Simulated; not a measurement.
# C₂H₁₁AlClNSi: single points with varied inputs

Aim: run C₂H₁₁AlClNSi under a spread of inputs, and see what each costs and gives.

Computed with an electronic-structure code, Gaussian basis. Level: the settings change from run to run.

1 further run of the same task is left out (it didn't finish). Runs told in other sessions of the task aren't counted.

### Step 1. The molecule

The structure was relaxed beforehand with PBE0-D4 in a triple-zeta def2 set.

SMILES `[CH3][Al-]([CH3])([Cl])[NH2+][SiH3]`, 17 atoms, charge 0, spin multiplicity 1.

Atoms are counted from 1 here; the program's logs count them from 0.

Bond lengths: C1–Al2 1.961 Å, C1–H7 1.095 Å, C1–H8 1.095 Å, C1–H9 1.096 Å, Al2–C3 1.963 Å, Al2–Cl4 2.166 Å, Al2–N5 2.067 Å, C3–H10 1.094 Å, C3–H11 1.096 Å, C3–H12 1.096 Å, N5–Si6 1.786 Å, N5–H13 1.017 Å, N5–H14 1.018 Å, Si6–H15 1.476 Å, Si6–H16 1.484 Å, Si6–H17 1.478 Å. Angles: Al2–C1–H7 112.7°, Al2–C1–H8 110.9°, Al2–C1–H9 112.2°, H7–C1–H8 106.4°, H7–C1–H9 107.7°, H8–C1–H9 106.5°, C1–Al2–C3 121.2°, C1–Al2–Cl4 114.8°, C1–Al2–N5 102.0°, C3–Al2–Cl4 113.7°, C3–Al2–N5 104.4°, Cl4–Al2–N5 95.6°, Al2–C3–H10 113.1°, Al2–C3–H11 113.7°, Al2–C3–H12 109.1°, H10–C3–H11 107.8°, H10–C3–H12 106.4°, H11–C3–H12 106.3° and more.

### Step 2. wB97X-V/STO-3G

Contents of in.yaml:

```yaml
crystal:
  periodic: [false, false, false]
  atoms:
    - {symbol: C, position_ang: [-0.698309, -0.751422, 2.044515]}
    - {symbol: Al, position_ang: [0.708727, -0.383807, 0.728927]}
    - {symbol: C, position_ang: [0.978594, -1.553779, -0.823563]}
    - {symbol: Cl, position_ang: [2.550230, 0.395012, 1.561131]}
    - {symbol: N, position_ang: [0.078329, 1.409524, -0.082412]}
    - {symbol: Si, position_ang: [-0.898526, 1.285914, -1.572695]}
    - {symbol: H, position_ang: [-0.792081, 0.041100, 2.794588]}
    - {symbol: H, position_ang: [-0.488208, -1.674532, 2.594176]}
    - {symbol: H, position_ang: [-1.680219, -0.884335, 1.575753]}
    - {symbol: H, position_ang: [1.685472, -1.144344, -1.551710]}
    - {symbol: H, position_ang: [0.052829, -1.798205, -1.356000]}
    - {symbol: H, position_ang: [1.399209, -2.507050, -0.485012]}
    - {symbol: H, position_ang: [-0.416942, 1.875704, 0.673845]}
    - {symbol: H, position_ang: [0.944400, 1.927615, -0.217007]}
    - {symbol: H, position_ang: [0.021252, 0.883402, -2.655146]}
    - {symbol: H, position_ang: [-1.515696, 2.601829, -1.872852]}
    - {symbol: H, position_ang: [-1.947961, 0.276972, -1.316339]}
basis:
  gaussian: {orbitals: STO-3G}
hamiltonian: {xc: {name: wB97X-V}}
```

The run is started by

```
$ dft run in.yaml --threads 4 --pin off --events-out ev --progress --plain --max-ram 11315MiB
```

What it wrote:

```text
Functional definition: wB97X-V
  name "wB97X-V"
  cite "Mardirossian & Head-Gordon, Phys. Chem. Chem. Phys. 16, 9904 (2014) doi:10.1039/C3CP54374A"
  cite "Becke, J. Chem. Phys. 107, 8554 (1997) doi:10.1063/1.475007"
  cite "Vydrov & Van Voorhis, J. Chem. Phys. 133, 244103 (2010) doi:10.1063/1.3521275"
  parameter omega = 0.3/bohr
  parameter cx = 0.167
  parameter cx1 = 0.603
  parameter cx2 = 1.194
  parameter css0 = 0.556
  parameter css1 = -0.257
  parameter cos0 = 1.219
  parameter cos1 = -1.850
  parameter b = 6.0
  parameter c = 0.01
  exchange = spin_sum(e_x_unif_sr(omega)*poly(b97_u_x, 1 - cx, cx1, cx2)) + cx*exact_x_sr(omega) + exact_x_lr(omega)
  correlation = spin_sum(e_c_pw_same_spin*poly(b97_u_same, css0, css1))
      + integral(e_c_pw_opposite_spin*poly(b97_u_opposite, cos0, cos1)) + vv10(b, c)
649 factors; integrals over basis functions are off by at most 7.1e-5 eV
280 factors; integrals over basis functions are off by at most 2.8e-6 eV
mean field evaluation 1: about -30387.7401 eV, gradient 2.1e1 eV
mean field evaluation 2: about -30389.4207 eV, gradient 6.2e0 eV
mean field evaluation 4: about -30389.5347 eV, gradient 3.9e-1 eV
mean field evaluation 8: about -30389.4542 eV, gradient 2.5e-3 eV
mean field -30389.45415339 eV, -1116.7918414252 hartree, gradient 6.8e-5 eV, S^2 0.000000; 0 other end points of the search recorded, 0 dependent functions left out
reference -30389.45415186 eV, -1116.7918413689 hartree; 37, 37 occupied and 16, 16 virtual orbitals, 649 factors
Total energy: -30389.45415186 eV, -1116.7918413689 hartree
```

Wall time 3.8 s (4 threads of Arm Neoverse V2, shared host).

### Step 3. B97/def2-TZVP

Options: atoms shaken by 0.08 Å.

Contents of in.yaml:

```yaml
crystal:
  periodic: [false, false, false]
  atoms:
    - {symbol: C, position_ang: [-0.590367, -0.775625, 1.931740]}
    - {symbol: Al, position_ang: [0.684323, -0.517008, 0.868515]}
    - {symbol: C, position_ang: [1.044031, -1.611574, -0.908486]}
    - {symbol: Cl, position_ang: [2.611348, 0.391017, 1.399722]}
    - {symbol: N, position_ang: [0.389433, 1.365892, -0.100567]}
    - {symbol: Si, position_ang: [-0.920310, 1.202612, -1.582219]}
    - {symbol: H, position_ang: [-0.733573, 0.134195, 2.853954]}
    - {symbol: H, position_ang: [-0.514941, -1.646734, 2.658499]}
    - {symbol: H, position_ang: [-1.673969, -0.918451, 1.593201]}
    - {symbol: H, position_ang: [1.844262, -1.098696, -1.484063]}
    - {symbol: H, position_ang: [-0.065808, -1.872679, -1.391701]}
    - {symbol: H, position_ang: [1.334112, -2.348366, -0.433017]}
    - {symbol: H, position_ang: [-0.436596, 1.795838, 0.636868]}
    - {symbol: H, position_ang: [0.945456, 1.985385, -0.243470]}
    - {symbol: H, position_ang: [-0.064128, 1.017128, -2.584218]}
    - {symbol: H, position_ang: [-1.543805, 2.484512, -1.883934]}
    - {symbol: H, position_ang: [-2.016884, 0.190158, -1.232879]}
basis:
  gaussian: {orbitals: def2-TZVP}
hamiltonian: {xc: {name: B97}}
```

The command is unchanged.

What it wrote (excerpt; [...] marks lines left out):

```text
Functional definition: B97
  name "B97"
  cite "Becke, J. Chem. Phys. 107, 8554 (1997) doi:10.1063/1.475007"
[...]
      + integral(e_c_pw_opposite_spin*poly(b97_u_opposite, cos0, cos1, cos2))
1782 factors; their error is unknown
[...]
mean field -30736.78613171 eV, -1129.5560561985 hartree, gradient 3.5e-5 eV, S^2 0.000000; 0 other end points of the search recorded, 0 dependent functions left out
reference -30736.78616653 eV, -1129.5560574781 hartree; 37, 37 occupied and 233, 233 virtual orbitals, 1782 factors
Total energy: -30736.78616653 eV, -1129.5560574781 hartree
```

Wall time 12 s (4 threads of Arm Neoverse V2, shared host); peak memory 0.78 GiB.

### Step 4. B2PLYP/aug-cc-pVDZ

Set apart from the defaults: charge +1, multiplicity 2.

Contents of in.yaml:

```yaml
crystal:
  periodic: [false, false, false]
  atoms:
    - {symbol: C, position_ang: [-0.698309, -0.751422, 2.044515]}
    - {symbol: Al, position_ang: [0.708727, -0.383807, 0.728927]}
    - {symbol: C, position_ang: [0.978594, -1.553779, -0.823563]}
    - {symbol: Cl, position_ang: [2.550230, 0.395012, 1.561131]}
    - {symbol: N, position_ang: [0.078329, 1.409524, -0.082412]}
    - {symbol: Si, position_ang: [-0.898526, 1.285914, -1.572695]}
    - {symbol: H, position_ang: [-0.792081, 0.041100, 2.794588]}
    - {symbol: H, position_ang: [-0.488208, -1.674532, 2.594176]}
    - {symbol: H, position_ang: [-1.680219, -0.884335, 1.575753]}
    - {symbol: H, position_ang: [1.685472, -1.144344, -1.551710]}
    - {symbol: H, position_ang: [0.052829, -1.798205, -1.356000]}
    - {symbol: H, position_ang: [1.399209, -2.507050, -0.485012]}
    - {symbol: H, position_ang: [-0.416942, 1.875704, 0.673845]}
    - {symbol: H, position_ang: [0.944400, 1.927615, -0.217007]}
    - {symbol: H, position_ang: [0.021252, 0.883402, -2.655146]}
    - {symbol: H, position_ang: [-1.515696, 2.601829, -1.872852]}
    - {symbol: H, position_ang: [-1.947961, 0.276972, -1.316339]}
basis:
  gaussian: {orbitals: aug-cc-pVDZ}
total_charge: 1
magnetization: {spin_polarized: true, initial_magnetization: 1}
hamiltonian: {xc: {name: B2PLYP}}
output: {forces: true}
```

The command is unchanged.

What it wrote (excerpt; [...] marks lines left out):

```text
Functional definition: B2PLYP
  name "B2PLYP"
  cite "Grimme, J. Chem. Phys. 124, 034108 (2006) doi:10.1063/1.2148954"
  cite "Becke, Phys. Rev. A 38, 3098 (1988) doi:10.1103/PhysRevA.38.3098"
  cite "Lee, Yang & Parr, Phys. Rev. B 37, 785 (1988) doi:10.1103/PhysRevB.37.785"
[...]
2442 factors; integrals over basis functions are off by at most 8.9e-4 eV
[...]
mean field -30713.66056060 eV, -1128.7062071353 hartree, gradient 3.8e-6 eV, S^2 0.772160; 6 other end points of the search recorded, 0 dependent functions left out
18 core orbitals not correlated: weight in the atoms' cores, before any rotation towards them, 1.000 or more for the frozen orbitals, at most 0.000 for the correlated occupied ones
reference -30713.66080840 eV, -1128.7062162418 hartree; 19, 18 occupied and 212, 213 virtual orbitals, 2442 factors
second order -27.16548478 eV of doubles, -0.00000000 eV of singles
[...]
Atom 7 at    -0.488208    -1.674532     2.594176 Å, force     0.394416    -0.236842    -0.121388 eV/Å
Atom 8 at    -1.680219    -0.884335     1.575753 Å, force     0.072611     0.055833    -0.554974 eV/Å
Atom 9 at     1.685472    -1.144344    -1.551710 Å, force     0.181845     0.657328     0.261219 eV/Å
Atom 10 at     0.052829    -1.798205    -1.356000 Å, force    -0.408526     0.264598     0.268948 eV/Å
Atom 11 at     1.399209    -2.507050    -0.485012 Å, force     0.068229    -0.049163     0.454466 eV/Å
Atom 12 at    -0.416942     1.875704     0.673845 Å, force    -0.116736     0.301806     0.128225 eV/Å
Atom 13 at     0.944400     1.927615    -0.217007 Å, force     0.119149     0.282899    -0.026146 eV/Å
Atom 14 at     0.021252     0.883402    -2.655146 Å, force     0.129328    -0.107415     0.063140 eV/Å
Atom 15 at    -1.515696     2.601829    -1.872852 Å, force     0.050370    -0.012894     0.085369 eV/Å
Atom 16 at    -1.947961     0.276972    -1.316339 Å, force     0.035111    -0.141301     0.128328 eV/Å
Dipole moment:    -0.679589    -0.074325    -0.213300 e Å
```

It took 98 s on 4 threads of Arm Neoverse V2, shared host; peak memory 1.6 GiB.

Largest force 2.306 eV/Å, ⟨S²⟩ 0.772.

### Step 5. wB97M-V/pcseg-2

Options: a point charge of -1.00 e beside it, the search for lower states set to full.

Changes to in.yaml since step 4:

```diff
@@ -21,6 +21,5 @@
 basis:
-  gaussian: {orbitals: aug-cc-pVDZ}
-total_charge: 1
-magnetization: {spin_polarized: true, initial_magnetization: 1}
-hamiltonian: {xc: {name: B2PLYP}}
+  gaussian: {orbitals: pcseg-2, point_charges: [{charge: -1.00, position_ang: [5.993, 0.221, 0.054]}]}
+hamiltonian: {xc: {name: wB97M-V}}
+scf: {lower_state_search: full}
 output: {forces: true}
```

Launched as before.

What it wrote (excerpt; [...] marks lines left out):

```text
Functional definition: wB97M-V
  name "wB97M-V"
  cite "Mardirossian & Head-Gordon, J. Chem. Phys. 144, 214110 (2016) doi:10.1063/1.4952647"
  cite "Becke, J. Chem. Phys. 107, 8554 (1997) doi:10.1063/1.475007"
  cite "Vydrov & Van Voorhis, J. Chem. Phys. 133, 244103 (2010) doi:10.1063/1.3521275"
  # Of w^i u^j: cxij and so on, Table III.
[...]
  gx(w, u) = 1 - cx + cx01*u + cx10*w
  gss(w, u) = css00 + css04*u^4 + css10*w + css20*w^2 + css43*w^4*u^3
  gos(w, u) = cos00 + cos10*w + (cos20 + cos21*u)*w^2 + (cos60 + cos61*u)*w^6
[...]
      + integral(e_c_pw_mod_opposite_spin*gos(b97_w_opposite, b97_u_opposite)) + vv10(b, c)
1835 factors; their error is unknown
461 factors; integrals over basis functions are off by at most 1.7e-5 eV
[...]
Atom 7 at    -0.488208    -1.674532     2.594176 Å, force     0.004908     0.062783    -0.046143 eV/Å
Atom 8 at    -1.680219    -0.884335     1.575753 Å, force     0.003586    -0.006639     0.048137 eV/Å
Atom 9 at     1.685472    -1.144344    -1.551710 Å, force    -0.017831    -0.016189     0.135160 eV/Å
Atom 10 at     0.052829    -1.798205    -1.356000 Å, force     0.000142    -0.029072    -0.017615 eV/Å
Atom 11 at     1.399209    -2.507050    -0.485012 Å, force    -0.000418     0.106965    -0.020530 eV/Å
Atom 12 at    -0.416942     1.875704     0.673845 Å, force     0.081858    -0.041234    -0.018879 eV/Å
Atom 13 at     0.944400     1.927615    -0.217007 Å, force     0.073292    -0.091486     0.037469 eV/Å
Atom 14 at     0.021252     0.883402    -2.655146 Å, force    -0.160842     0.056135     0.109699 eV/Å
Atom 15 at    -1.515696     2.601829    -1.872852 Å, force     0.013840    -0.132959     0.008852 eV/Å
Atom 16 at    -1.947961     0.276972    -1.316339 Å, force     0.069837     0.127398    -0.044020 eV/Å
Dipole moment:    -0.290671     0.670593    -0.603531 e Å
```

Run time: 26 s. Hardware: 4 threads of Arm Neoverse V2, shared host; peak memory 1.8 GiB.

Largest force 0.911 eV/Å, dipole 4.55 D.

[end of part 1 of 2]
